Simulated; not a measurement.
# AsH− (doublet): wave-function methods side by side at distance As1–H2 = 1.548 Å, aug-cc-pVDZ, part 2 of 2

Gaussian basis; aug-cc-pVDZ, core rule «outside noble gas», up to 14 orbitals frozen.

### 12 CASSCF and NEVPT2, 3 electrons in 3 orbitals

File in.yaml:

```yaml
crystal:
  periodic: [false, false, false]
  atoms:
    - {symbol: As, position_ang: [0.000000, 0.000000, 0.000000]}
    - {symbol: H, position_ang: [0.000000, 0.000000, 1.547800]}
basis:
  gaussian: {orbitals: aug-cc-pVDZ}
total_charge: -1
magnetization: {spin_polarized: false, initial_magnetization: 1}
correlation: {method: sc_nevpt2, electrons: outside_noble_gas, active_space: {window: {electrons: 3, orbitals: 3}}}
```

Command:

```bash
dft run in.yaml --threads 1 --pin off --events-out ev --progress --plain --max-ram 4096MiB --backend cpu
```

Log, cut to the lines that bear on the results:

```text
Functional definition: HF
  name "HF"
  cite "Fock, Z. Phys. 61, 126 (1930) doi:10.1007/BF01340294"
  parent pbe
[...]
509 factors; integrals over basis functions are off by at most 1.1e-3 eV
[...]
mean field -60810.10770024 eV, -2234.7302394124 hartree, gradient 2.2e-6 eV, S^2 0.750000; 2 other end points of the search recorded, 0 dependent functions left out
reference -60810.10770024 eV, -2234.7302394124 hartree; 18, 17 occupied and 27, 28 virtual orbitals, 509 factors
state -60810.54700607 eV, -2234.7463836037 hartree
state -60810.54700607 eV, -2234.7463836037 hartree; corrected -60813.09878685 eV, -2234.8401598177 hartree
state -60810.30355819 eV, -2234.7374370593 hartree
state -60810.30355819 eV, -2234.7374370593 hartree; corrected -60813.07449719 eV, -2234.8392671894 hartree
state -60810.54700607 eV, -2234.7463836037 hartree; corrected -60813.09878685 eV, -2234.8401598177 hartree
Total energy: -60813.09878685 eV, -2234.8401598177 hartree
```

It took 3.2 s on 1 thread of AMD EPYC 7R13, shared host; peak memory 0.33 GiB.

From the report: 5 determinants; active occupations 1.97, 1.00, 0.03.

### 13 CASSCF and MRCISD+Q, 7 electrons in 5 orbitals

Changes to in.yaml since step 12:

```diff
@@ -9,2 +9,2 @@
 magnetization: {spin_polarized: false, initial_magnetization: 1}
-correlation: {method: sc_nevpt2, electrons: outside_noble_gas, active_space: {window: {electrons: 3, orbitals: 3}}}
+correlation: {method: fic_mrcisd_q, electrons: outside_noble_gas, active_space: {window: {electrons: 7, orbitals: 5}, shells: [{species: As, l: s, shell: 4}, {species: As, l: p, shell: 4}, {species: H, l: s, shell: 1}]}}
```

Same command.

Log, cut to the lines that bear on the results:

```text
Functional definition: HF
  name "HF"
  cite "Fock, Z. Phys. 61, 126 (1930) doi:10.1007/BF01340294"
  parent pbe
[...]
765 factors; integrals over basis functions are off by at most 1.9e-7 eV
[...]
mean field -60810.10772204 eV, -2234.7302402135 hartree, gradient 2.2e-6 eV, S^2 0.750000; 2 other end points of the search recorded, 0 dependent functions left out
reference -60810.10772204 eV, -2234.7302402135 hartree; 18, 17 occupied and 27, 28 virtual orbitals, 765 factors
state -60810.58677515 eV, -2234.7478450905 hartree
contracted CI cycle   1: correlation 0.00000000 eV, 0.0000000000 hartree, residual 1.17e1 eV
contracted CI cycle   2: correlation -2.82725949 eV, -0.1038998699 hartree, residual 2.32e0 eV
contracted CI cycle   3: correlation -2.94622923 eV, -0.1082719272 hartree, residual 5.62e-1 eV
contracted CI cycle   4: correlation -2.95419414 eV, -0.1085646324 hartree, residual 1.86e-1 eV
contracted CI cycle   5: correlation -2.95500989 eV, -0.1085946105 hartree, residual 5.50e-2 eV
contracted CI cycle   6: correlation -2.95508465 eV, -0.1085973577 hartree, residual 1.70e-2 eV
contracted CI cycle   7: correlation -2.95509207 eV, -0.1085976307 hartree, residual 5.56e-3 eV
contracted CI cycle   8: correlation -2.95509286 eV, -0.1085976596 hartree, residual 1.76e-3 eV
contracted CI cycle   9: correlation -2.95509293 eV, -0.1085976622 hartree, residual 5.19e-4 eV
state -60810.58677515 eV, -2234.7478450905 hartree; corrected -60813.77677746 eV, -2234.8650755132 hartree
Total energy: -60813.77677746 eV, -2234.8650755132 hartree
Checks for a lower state left out: starts, orbital_swaps
```

It took 1.8 s on 1 thread of AMD EPYC 7R13, shared host; peak memory 0.33 GiB.

From the report: 13 determinants; active occupations 2.00, 2.00, 1.97, 1.00, 0.03.

### 14 CASSCF and NEVPT2, 7 electrons in 5 orbitals

File in.yaml:

```yaml
crystal:
  periodic: [false, false, false]
  atoms:
    - {symbol: As, position_ang: [0.000000, 0.000000, 0.000000]}
    - {symbol: H, position_ang: [0.000000, 0.000000, 1.547800]}
basis:
  gaussian: {orbitals: aug-cc-pVDZ}
total_charge: -1
magnetization: {spin_polarized: false, initial_magnetization: 1}
correlation: {method: sc_nevpt2, electrons: outside_noble_gas, active_space: {window: {electrons: 7, orbitals: 5}, shells: [{species: As, l: s, shell: 4}, {species: As, l: p, shell: 4}, {species: H, l: s, shell: 1}]}}
```

Launched as before.

Log:

```text
Functional definition: HF
  name "HF"
  cite "Fock, Z. Phys. 61, 126 (1930) doi:10.1007/BF01340294"
  parent pbe
  exchange = exact_x
  correlation = 0
765 factors; integrals over basis functions are off by at most 1.9e-7 eV
mean field evaluation 1: about -60809.3195 eV, gradient 1.2e1 eV
mean field evaluation 2: about -60809.3192 eV, gradient 1.2e1 eV
mean field evaluation 4: about -60810.0991 eV, gradient 9.6e-1 eV
mean field evaluation 8: about -60810.1077 eV, gradient 6.8e-4 eV
mean field evaluation 16: about -60810.1077 eV, gradient 2.1e-6 eV
mean field -60810.10772204 eV, -2234.7302402135 hartree, gradient 2.2e-6 eV, S^2 0.750000; 2 other end points of the search recorded, 0 dependent functions left out
reference -60810.10772204 eV, -2234.7302402135 hartree; 18, 17 occupied and 27, 28 virtual orbitals, 765 factors
state -60810.58677515 eV, -2234.7478450905 hartree
state -60810.58677515 eV, -2234.7478450905 hartree; corrected -60812.90036605 eV, -2234.8328679881 hartree
Total energy: -60812.90036605 eV, -2234.8328679881 hartree
Checks for a lower state left out: starts, orbital_swaps
```

Wall time 1.5 s (1 thread of AMD EPYC 7R13, shared host); peak memory 0.33 GiB.

From the report: 13 determinants; active occupations 2.00, 2.00, 1.97, 1.00, 0.03.

### 15 Full CI

File in.yaml:

```yaml
crystal:
  periodic: [false, false, false]
  atoms:
    - {symbol: As, position_ang: [0.000000, 0.000000, 0.000000]}
    - {symbol: H, position_ang: [0.000000, 0.000000, 1.547800]}
basis:
  gaussian: {orbitals: aug-cc-pVDZ}
total_charge: -1
magnetization: {spin_polarized: false, initial_magnetization: 1}
correlation: {method: fci, electrons: outside_noble_gas}
```

Command:

```bash
dft run in.yaml --threads 2 --pin off --events-out ev --progress --plain --max-ram 24576MiB --backend cuda --devices 0, --max-vram 18GiB
```

Log, cut to the lines that bear on the results:

```text
Functional definition: HF
  name "HF"
  cite "Fock, Z. Phys. 61, 126 (1930) doi:10.1007/BF01340294"
  parent pbe
[...]
765 factors; integrals over basis functions are off by at most 1.9e-7 eV
[...]
mean field -60810.10772204 eV, -2234.7302402135 hartree, gradient 2.2e-6 eV, S^2 0.750000; 2 other end points of the search recorded, 0 dependent functions left out
[...]
14 core orbitals not correlated: weight in the atoms' cores, before any rotation towards them, 1.000 or more for the frozen orbitals, at most 0.000 for the correlated occupied ones
reference -60810.10772204 eV, -2234.7302402135 hartree; 4, 3 occupied and 27, 28 virtual orbitals, 765 factors
state -60813.79001591 eV, -2234.8655620175 hartree
Total energy: -60813.79001591 eV, -2234.8655620175 hartree
```

Run time: 12 s. Hardware: 1 × H100 (card shared with other runs) with 2 threads of AMD EPYC 7R13, shared host; peak host memory 0.82 GiB.

From the report: 35,359,296 determinants, symmetry B2.

### 16 Natural occupations

Natural occupations of the FCI state about the gap (report; correlated orbitals 1 to 10): 1.960, 1.929, 1.919, 0.984, 0.046, 0.033, 0.020, 0.020, 0.017, 0.015. The count of effectively unpaired electrons, Σ n²(2 − n)², is 1.07; a single determinant of this spin has 1.

### 17 All levels against the top one

The yardstick is full CI for this spin, exact in this basis with these frozen cores. Rows without a time are mean-field rows or come out of runs for another level: lower rungs of the coupled-cluster runs, CASSCF and MRCISD of the multireference runs, or the Hartree-Fock search. The times of RCCSD(T), UCCSD(T) include forces.

Differences are taken before rounding.

```csv
method,energy from the lowest ROHF (meV),from FCI (meV),time
ROHF,0.0,+3682.3,
UHF,-96.6,+3585.7,
RMP2,-2986.8,+695.5,
UMP2,-2975.2,+707.1,
CISD,-3371.6,+310.7,1.1 s
RCCSD,-3539.2,+143.1,
UCCSD,-3544.0,+138.4,
RCCSD(T),-3654.5,+27.8,3.1 s
UCCSD(T),-3656.4,+25.9,7.5 s
BCCD(T),-3654.1,+28.2,2.4 s
RCCSDT,-3675.2,+7.1,
UCCSDT,-3677.4,+4.9,
RCCSDT(Q),-3681.5,+0.8,7.5 s
UCCSDT(Q),-3683.8,-1.5,13 s
RCCSDTQ,-3682.3,0.0,10 s (GPU)
UCCSDTQ,-3684.4,-2.1,12 s (GPU)
CASSCF pair,-439.3,+3243.0,
NEVPT2 pair,-2991.1,+691.2,3.2 s
MRCISD pair,-3428.4,+253.9,
MRCISD+Q pair,-3671.2,+11.1,2.9 s
CASSCF valence,-479.1,+3203.2,
NEVPT2 valence,-2792.7,+889.6,1.5 s
MRCISD valence,-3434.2,+248.1,
MRCISD+Q valence,-3669.1,+13.2,1.8 s
FCI,-3682.3,0,12 s (GPU)
```

Some runs used a GPU and others CPU threads alone; cost is compared among the CPU runs only.

Among the levels timed on like hardware, those that no quicker one beats, quickest first: CISD (1.1 s, +310.7 meV); MRCISD+Q valence (1.8 s, +13.2 meV); MRCISD+Q pair (2.9 s, +11.1 meV); RCCSDT(Q) (7.5 s, +0.8 meV).

### 18 Outcome

The summary covers parts 1 to 2.

| quantity | value |
| --- | --- |
| FCI from the ROHF energy | -3.6823 eV |
| RMP2 from FCI | +695.5 meV |
| UMP2 from FCI | +707.1 meV |
| RCCSD from FCI | +143.1 meV |
| RCCSD(T) from FCI | +27.8 meV |
| UCCSD(T) from FCI | +25.9 meV |
| RCCSDT(Q) from FCI | +0.8 meV |
| UCCSDT(Q) from FCI | -1.5 meV |
| NEVPT2 pair from FCI | +691.2 meV |
| MRCISD+Q pair from FCI | +11.1 meV |
| NEVPT2 valence from FCI | +889.6 meV |
| levels within 1 kcal/mol (43 meV) | RCCSD(T), UCCSD(T), BCCD(T), RCCSDT, UCCSDT, RCCSDT(Q), UCCSDT(Q), RCCSDTQ, UCCSDTQ, MRCISD+Q pair, MRCISD+Q valence |
| T1 diagnostic | 0.020 |
| effectively unpaired electrons | 1.07 |

In words: RCCSD(T) lands +27.8 meV from the yardstick (0.8 % of the correlation energy). UCCSDTQ falls below full CI: unrestricted runs freeze a spin-polarised core, another one than full CI's, and coupled cluster isn't variational. One determinant dominates. Of the multireference levels listed MRCISD+Q pair comes nearest in total energy (+11.1 meV), which doesn't show that its space is the better one. These misses are within one basis, not against nature; the frozen cores of restricted and unrestricted runs differ, which can shift their rows.

Levels on UHF freeze UHF's core orbitals, full CI those of ROHF, so the U rows can settle a little off it for that reason alone.

With open shells the CI space here admits some higher excitations, so it is larger than plain CISD.

For cost: RCCSDT(Q) gets within 0.8 meV in 7.5 s; the quickest level in the cost chart, CISD, takes 1.1 s and misses by 310.7 meV.
